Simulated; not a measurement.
# Si2Mo (I4/mmm): projected density of states, by script

The task is a projected density of states, for Si2Mo (I4/mmm).

Computed with an electronic-structure code through its Python package. Level of theory: DFT PBE, plane waves, PAW.

**1. The structure**

Symmetry: I4/mmm, No. 139, tetragonal system. The conventional cell has a = 3.200 Å, b = 3.200 Å, c = 7.861 Å, α = 90.00°, β = 90.00°, γ = 90.00°. Si (site symmetry 4mm) is surrounded by 5 Si at 2.61 to 2.63 Å and 5 Mo at 2.62 Å. Mo (site symmetry 4/mmm) is surrounded by 10 Si at 2.62 Å.

si2mo.vasp, read by the script:

```text
Si2Mo
1.0
  -1.60000000    1.60000000    3.93050000
   1.60000000   -1.60000000    3.93050000
   1.60000000    1.60000000   -3.93050000
Si Mo
2 1
Direct
   0.33300000    0.33300000    0.00000000
   0.66700000    0.66700000    0.00000000
   0.00000000    0.00000000    0.00000000
```

**2. The code**

run_pdos.py

```python
"""Projected density of states of Si2Mo."""

from dataclasses import dataclass

import dft
from ase.io import read
import matplotlib.pyplot as plt
import numpy as np


@dataclass
class Options:
    functional: str = "PBE"
    extra_bands: int = 12


settings = Options()

atoms = read("si2mo.vasp", format="vasp")
si2mo = dft.Crystal.from_ase(atoms)

setup = (
    si2mo.calculation()
    .functional(settings.functional)
    .kpoints(12)
    .occupations(dft.OccupationsMethod.FERMI_DIRAC, width=100 * dft.meV)
    .scf(extra_bands=settings.extra_bands)
    .density_of_states(projected=True, energy_step=0.1)
)
planned = setup.session().plan(threads=1)
facts = planned.describe()
print("plan:", facts["n_bands"], "bands,", len(facts["kpoints_frac"]), "k-points, plane waves", facts["n_pw_range"], "grid", facts["fft_dense"])
out = planned.execute()
data = out.report

dos = out.density_of_states()
energy = np.asarray(dos.energies_ev) - dos.fermi_ev
curves = {}
for site in out.projected_density_of_states().sites:
    for shell in site.shells:
        weight = sum(np.sum(curve.g_bin_mean_per_ev, axis=0) for curve in shell.curves)
        name = f"{site.species} {shell.label}"
        curves[name] = curves.get(name, 0) + weight

window = (energy > -8) & (energy < 4)
fig, ax = plt.subplots(figsize=(5.5, 3.5))
for name, g in curves.items():
    if g[window].max() > 0.05:
        ax.plot(energy[window], g[window], label=name, lw=1)
        print(f"{name:8s} peak {g[window].max():7.3f} states/eV at {energy[window][g[window].argmax()]:6.2f} eV")
ax.set(xlabel="E - E_F (eV)", ylabel="states/eV")
ax.legend(fontsize=7)
fig.tight_layout()
fig.savefig("pdos.png", dpi=100)
```

**3. The input behind the calls**

The package turns the script's settings into the engine's input:

```yaml
crystal:
  lattice:
    - [-1.6, 1.6, 3.9305]
    - [1.6, -1.6, 3.9305]
    - [1.6, 1.6, -3.9305]
  atoms:
    - { symbol: Si, position: [0.333, 0.333, 0.0] }
    - { symbol: Si, position: [0.667, 0.667, 0.0] }
    - { symbol: Mo, position: [0.0, 0.0, 0.0] }
kpoints:
  mp_grid:
    grid: [12, 12, 12]
hamiltonian:
  xc: pbe
scf:
  n_extra_bands: 12
  occupations:
    method: fermi_dirac
    width: 0.1
output:
  dos:
    de: 0.1
    projected: true
```

**4. Launch**

On the command line:

```bash
$ python run_pdos.py
```

Standard output:

```text
DeckWarning: basis.ecutwfc = 420 eV, auto-derived from the records' recommended cutoffs: set by Si (normal level)
plan: 23 bands, 163 k-points, plane waves [769, 804] grid [24, 24, 32]
Si 3S    peak   0.492 states/eV at   2.37 eV
Si 3P    peak   1.695 states/eV at  -2.13 eV
Mo 5S    peak   0.252 states/eV at   3.37 eV
Mo 4D    peak   2.638 states/eV at  -2.13 eV
```

(Warnings from the package without file and line.)

It took 8.7 s on 1 thread of Arm Neoverse V1, shared host; peak memory 0.52 GiB.

**5. Size and end state of the run**

The report of the run holds:

| item | value |
| --- | --- |
| SCF cycles in all | 6 |
| k-points solved | 163 |
| plane waves | 769 |
| bands | 23 |
| valence electrons | 22 |
| free energy (eV) | -6229.12133 |
| Fermi level (eV) | 15.976 |
| lowest empty less highest filled level on the mesh, by band count (eV) | -1.036 |

**6. The density of states that the run wrote**

From dos.tsv among the run's results, states per cell in windows of 2 eV from the Fermi level (on a coarse mesh the curve is spiky, and it ends where the bands solved end):

```
from  to  states
 -10  -8    1.70
  -8  -6    1.31
  -6  -4    2.06
  -4  -2    5.28
  -2   0    2.32
   0   2    2.21
   2   4    3.90
   4   6    3.55
   6   8    3.04
```

**7. Results**

```
       quantity                               value
    free energy  -6229.1213 eV (-2076.3738 eV/atom)
gap on the mesh                                none
```

Filled and empty levels meet on the mesh: no gap at this level. Peaks are the largest values inside the energy window taken; deeper bands lie outside it. Curves are summed over the cell's atoms. Only shells that the potentials hold have channels, so projections don't add up to the total, least of all where a shell is missing (p of most metals); heights and places of peaks move with the mesh. The density of states is complete only as far up as bands were computed.
